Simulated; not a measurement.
# C3H9GaO: one molecule under many settings, part 2 of 2

Gaussian basis; the settings change from run to run.

**6. BHLYP/6-31G**

Set apart from the defaults: density fitting with cc-pVTZ-jkfit, D4 dispersion, the search for lower states set to off.

Input file in.yaml:

```yaml
crystal:
  periodic: [false, false, false]
  atoms:
    - {symbol: C, position_ang: [-1.605256, 1.067008, 0.828193]}
    - {symbol: C, position_ang: [-0.463954, 0.307278, 0.246535]}
    - {symbol: C, position_ang: [0.604567, -0.194043, 1.155026]}
    - {symbol: O, position_ang: [-0.422045, 0.108340, -0.960158]}
    - {symbol: Ga, position_ang: [1.085739, -0.936055, -2.010102]}
    - {symbol: H, position_ang: [-2.303435, 1.374866, 0.053083]}
    - {symbol: H, position_ang: [-1.223681, 1.940628, 1.365271]}
    - {symbol: H, position_ang: [-2.113233, 0.444138, 1.570834]}
    - {symbol: H, position_ang: [0.420159, 0.055189, 2.198241]}
    - {symbol: H, position_ang: [1.563287, 0.220519, 0.828461]}
    - {symbol: H, position_ang: [0.689809, -1.277906, 1.030770]}
    - {symbol: H, position_ang: [0.950329, -2.316999, -1.242496]}
    - {symbol: H, position_ang: [2.307268, -0.023363, -1.575342]}
    - {symbol: H, position_ang: [0.497645, -0.798800, -3.459316]}
basis:
  gaussian: {orbitals: 6-31G, fitting: {mean_field: cc-pVTZ-jkfit}}
hamiltonian: {xc: {name: BHLYP}, dispersion: d4}
scf: {lower_state_search: off}
```

Command:

```
> dft run in.yaml --threads 4 --pin off --events-out ev --progress --plain --max-ram 11315MiB
```

The log of the run, cut to the lines that bear on the results:

```text
Functional definition: BHLYP
  name "BHLYP"
  cite "Becke, J. Chem. Phys. 98, 1372 (1993) doi:10.1063/1.464304"
  cite "Becke, Phys. Rev. A 38, 3098 (1988) doi:10.1103/PhysRevA.38.3098"
  cite "Lee, Yang & Parr, Phys. Rev. B 37, 785 (1988) doi:10.1103/PhysRevB.37.785"
[...]
793 factors; integrals over basis functions are off by at most 2.4e-2 eV
[...]
mean field -57667.73417059 eV, -2119.2501421749 hartree, gradient 4.0e-6 eV, S^2 0.000000; 0 other end points of the search recorded, 0 dependent functions left out
reference -57667.73436133 eV, -2119.2501491845 hartree; 33, 33 occupied and 50, 50 virtual orbitals, 793 factors
Total energy: -57668.07712489 eV, -2119.2627455130 hartree
Checks for a lower state left out: stability, starts, cluster_reference, orbital_swaps, neighbouring_geometries, increment
```

Run time: 0.35 s. Hardware: 4 threads of Intel Xeon 6975P-C, shared host.

**7. B2PLYP/def2-TZVPP**

Set apart from the defaults: charge +1, multiplicity 2, a point charge of 1.00 e beside it, the search for lower states set to full.

in.yaml, as its differences from that of step 6:

```diff
@@ -18,4 +18,6 @@
 basis:
-  gaussian: {orbitals: 6-31G, fitting: {mean_field: cc-pVTZ-jkfit}}
-hamiltonian: {xc: {name: BHLYP}, dispersion: d4}
-scf: {lower_state_search: off}
+  gaussian: {orbitals: def2-TZVPP, point_charges: [{charge: 1.00, position_ang: [6.572, 0.780, 0.940]}]}
+total_charge: 1
+magnetization: {spin_polarized: true, initial_magnetization: 1}
+hamiltonian: {xc: {name: B2PLYP}}
+scf: {lower_state_search: full}
```

Launched as before.

The log of the run, cut to the lines that bear on the results:

```text
Functional definition: B2PLYP
  name "B2PLYP"
  cite "Grimme, J. Chem. Phys. 124, 034108 (2006) doi:10.1063/1.2148954"
  cite "Becke, Phys. Rev. A 38, 3098 (1988) doi:10.1103/PhysRevA.38.3098"
  cite "Lee, Yang & Parr, Phys. Rev. B 37, 785 (1988) doi:10.1103/PhysRevB.37.785"
[...]
1772 factors; integrals over basis functions are off by at most 1.1e-3 eV
[...]
mean field -57649.91471392 eV, -2118.5952892208 hartree, gradient 3.5e-6 eV, S^2 0.786122; 10 other end points of the search recorded, 0 dependent functions left out
13 core orbitals not correlated: weight in the atoms' cores, before any rotation towards them, 1.000 or more for the frozen orbitals, at most 0.000 for the correlated occupied ones
reference -57649.91490735 eV, -2118.5952963292 hartree; 20, 19 occupied and 265, 266 virtual orbitals, 1772 factors
second order -32.10202106 eV of doubles, -0.00000000 eV of singles
Total energy: -57658.58245303 eV, -2118.9138227581 hartree
```

Wall time 41 s (4 threads of Intel Xeon 6975P-C, shared host); peak memory 1.4 GiB.

⟨S²⟩ 0.786.

**8. revPBE/def2-TZVP**

Options: atoms shaken by 0.03 Å, a point charge of -1.00 e beside it, D3(BJ) dispersion, the search for lower states set to full.

Input file in.yaml:

```yaml
crystal:
  periodic: [false, false, false]
  atoms:
    - {symbol: C, position_ang: [-1.565574, 1.052689, 0.788194]}
    - {symbol: C, position_ang: [-0.443822, 0.338745, 0.225209]}
    - {symbol: C, position_ang: [0.604393, -0.243788, 1.110141]}
    - {symbol: O, position_ang: [-0.393216, 0.133945, -0.980514]}
    - {symbol: Ga, position_ang: [1.095791, -0.977045, -1.956569]}
    - {symbol: H, position_ang: [-2.322565, 1.342181, 0.023500]}
    - {symbol: H, position_ang: [-1.231146, 1.923364, 1.395001]}
    - {symbol: H, position_ang: [-2.120039, 0.465909, 1.651565]}
    - {symbol: H, position_ang: [0.436849, 0.086237, 2.225997]}
    - {symbol: H, position_ang: [1.543566, 0.211118, 0.860011]}
    - {symbol: H, position_ang: [0.685708, -1.314030, 1.028015]}
    - {symbol: H, position_ang: [1.008490, -2.310474, -1.236227]}
    - {symbol: H, position_ang: [2.329545, -0.040722, -1.567042]}
    - {symbol: H, position_ang: [0.492964, -0.784449, -3.418293]}
basis:
  gaussian: {orbitals: def2-TZVP, point_charges: [{charge: -1.00, position_ang: [7.246, -0.163, 0.606]}]}
hamiltonian: {xc: {name: revPBE}, dispersion: d3bj}
scf: {lower_state_search: full}
output: {forces: true}
```

Same command.

The log of the run, cut to the lines that bear on the results:

```text
Functional definition: revPBE
  name "revPBE"
  cite "Zhang & Yang, Phys. Rev. Lett. 80, 890 (1998) doi:10.1103/PhysRevLett.80.890"
  cite "Perdew, Burke & Ernzerhof, Phys. Rev. Lett. 77, 3865 (1996) doi:10.1103/PhysRevLett.77.3865"
[...]
1455 factors; their error is unknown
[...]
mean field -57678.70798527 eV, -2119.6534224260 hartree, gradient 1.8e-5 eV, S^2 0.000000; 0 other end points of the search recorded, 0 dependent functions left out
[...]
reference -57678.70804954 eV, -2119.6534247879 hartree; 33, 33 occupied and 193, 193 virtual orbitals, 1455 factors
Total energy: -57679.39190148 eV, -2119.6785558835 hartree
Atom 0 at    -1.565574     1.052689     0.788194 Å, force    -2.638304     0.659498     2.200804 eV/Å
Atom 1 at    -0.443822     0.338745     0.225209 Å, force     0.787585    -1.419810     0.746874 eV/Å
[...]
Atom 4 at     1.095791    -0.977045    -1.956569 Å, force     0.603145     0.987225    -0.934766 eV/Å
Atom 5 at    -2.322565     1.342181     0.023500 Å, force     0.478380    -0.013639     0.389512 eV/Å
Atom 6 at    -1.231146     1.923364     1.395001 Å, force     0.044538     0.025928    -0.468919 eV/Å
Atom 7 at    -2.120039     0.465909     1.651565 Å, force     0.995455     0.486869    -1.597019 eV/Å
Atom 8 at     0.436849     0.086237     2.225997 Å, force     0.109001    -0.812776    -1.722815 eV/Å
Atom 9 at     1.543566     0.211118     0.860011 Å, force     1.003184     0.118237    -0.492788 eV/Å
Atom 10 at     0.685708    -1.314030     1.028015 Å, force     0.033378    -0.662783    -0.167929 eV/Å
Atom 11 at     1.008490    -2.310474    -1.236227 Å, force    -0.218629    -0.967467     0.531543 eV/Å
Atom 12 at     2.329545    -0.040722    -1.567042 Å, force    -0.099136    -0.045945    -0.009262 eV/Å
Atom 13 at     0.492964    -0.784449    -3.418293 Å, force    -0.037364    -0.110998     0.012731 eV/Å
Dipole moment:    -0.291604     0.401985     1.113338 e Å
```

It took 1.6 s on 4 threads of Intel Xeon 6975P-C, shared host.

Largest force 3.498 eV/Å, dipole 5.86 D.

**9. B3LYP5/6-31G**

This run has charge -1, multiplicity 2.

Input file in.yaml:

```yaml
crystal:
  periodic: [false, false, false]
  atoms:
    - {symbol: C, position_ang: [-1.605256, 1.067008, 0.828193]}
    - {symbol: C, position_ang: [-0.463954, 0.307278, 0.246535]}
    - {symbol: C, position_ang: [0.604567, -0.194043, 1.155026]}
    - {symbol: O, position_ang: [-0.422045, 0.108340, -0.960158]}
    - {symbol: Ga, position_ang: [1.085739, -0.936055, -2.010102]}
    - {symbol: H, position_ang: [-2.303435, 1.374866, 0.053083]}
    - {symbol: H, position_ang: [-1.223681, 1.940628, 1.365271]}
    - {symbol: H, position_ang: [-2.113233, 0.444138, 1.570834]}
    - {symbol: H, position_ang: [0.420159, 0.055189, 2.198241]}
    - {symbol: H, position_ang: [1.563287, 0.220519, 0.828461]}
    - {symbol: H, position_ang: [0.689809, -1.277906, 1.030770]}
    - {symbol: H, position_ang: [0.950329, -2.316999, -1.242496]}
    - {symbol: H, position_ang: [2.307268, -0.023363, -1.575342]}
    - {symbol: H, position_ang: [0.497645, -0.798800, -3.459316]}
basis:
  gaussian: {orbitals: 6-31G}
total_charge: -1
magnetization: {spin_polarized: true, initial_magnetization: 1}
hamiltonian: {xc: {name: B3LYP5}}
output: {forces: true}
```

Same command.

The log of the run, cut to the lines that bear on the results:

```text
Functional definition: B3LYP5
  name "B3LYP5"
  cite "Stephens, Devlin, Chabalowski & Frisch, J. Phys. Chem. 98, 11623 (1994) doi:10.1021/j100096a001"
  cite "Becke, Phys. Rev. A 38, 3098 (1988) doi:10.1103/PhysRevA.38.3098"
  cite "Lee, Yang & Parr, Phys. Rev. B 37, 785 (1988) doi:10.1103/PhysRevB.37.785"
  cite "Vosko, Wilk & Nusair, Can. J. Phys. 58, 1200 (1980) doi:10.1139/p80-159"
[...]
994 factors; integrals over basis functions are off by at most 5.7e-4 eV
[...]
mean field -57665.74713793 eV, -2119.1771200715 hartree, gradient 1.7e-5 eV, S^2 0.753313; 3 other end points of the search recorded, 0 dependent functions left out
[...]
reference -57665.74744975 eV, -2119.1771315309 hartree; 34, 33 occupied and 49, 50 virtual orbitals, 994 factors
Total energy: -57665.74744975 eV, -2119.1771315309 hartree
[...]
Atom 4 at     1.085739    -0.936055    -2.010102 Å, force    -1.641549     1.172345     1.393439 eV/Å
Atom 5 at    -2.303435     1.374866     0.053083 Å, force    -0.170065     0.083892    -0.142030 eV/Å
Atom 6 at    -1.223681     1.940628     1.365271 Å, force    -0.286345     0.691474     0.346121 eV/Å
Atom 7 at    -2.113233     0.444138     1.570834 Å, force    -0.702061     0.005905     0.446729 eV/Å
Atom 8 at     0.420159     0.055189     2.198241 Å, force     0.053924     0.009420     0.317913 eV/Å
Atom 9 at     1.563287     0.220519     0.828461 Å, force     0.596944     0.079653     0.268882 eV/Å
Atom 10 at     0.689809    -1.277906     1.030770 Å, force     0.249656    -0.482366     0.341898 eV/Å
Atom 11 at     0.950329    -2.316999    -1.242496 Å, force     0.251477    -0.413474    -0.208912 eV/Å
Atom 12 at     2.307268    -0.023363    -1.575342 Å, force     0.453478    -0.071727    -0.256689 eV/Å
Atom 13 at     0.497645    -0.798800    -3.459316 Å, force     0.101472    -0.118687    -0.405596 eV/Å
Dipole moment:     0.103648    -0.025683     0.248357 e Å
```

Wall time 2 s (4 threads of Intel Xeon 6975P-C, shared host).

Largest force 10.031 eV/Å, ⟨S²⟩ 0.753.

**10. All runs side by side**

```csv
level,charge,multiplicity,geometry,functions,energy (eV),time
B2GP-PLYP/aug-pcseg-2,0,1,shaken,450,-57664.180,54 s
PBE0/def2-mTZVPP,0,3,"relaxed, point charge",162,-57666.696,7.5 s
PBE/x2c-TZVPPall,0,3,relaxed,298,-58186.882,8 s
BLYP/def2-SVP,0,1,relaxed,133,-57671.255,0.8 s
BHLYP/6-31G,0,1,relaxed,83,-57668.077,0.35 s
B2PLYP/def2-TZVPP,1,2,"relaxed, point charge",298,-57658.582,41 s
revPBE/def2-TZVP,0,1,"shaken, point charge",226,-57679.392,1.6 s
B3LYP5/6-31G,-1,2,relaxed,83,-57665.747,2 s
```

**11. Summary of results**

This closing draws on all 2 parts.

```
                                         quantity                        value
                                             runs                            8
                                         quickest          BHLYP/6-31G, 0.35 s
                                          slowest  B2GP-PLYP/aug-pcseg-2, 54 s
spread of total energies, same state and geometry                       3.2 eV
```

**Reading.** B2GP-PLYP/aug-pcseg-2 took 153 times as long as BHLYP/6-31G. The jobs differ in tasks and options as well as level. The totals spread over 3 eV; they can't be compared across methods or bases. At the PBE0-D4/def2-TZVP geometry and in the same state, the sound runs without point charges leave forces up to 1.56 eV/Å (BLYP/def2-SVP), against 9.6 eV/Å where the atoms were moved.
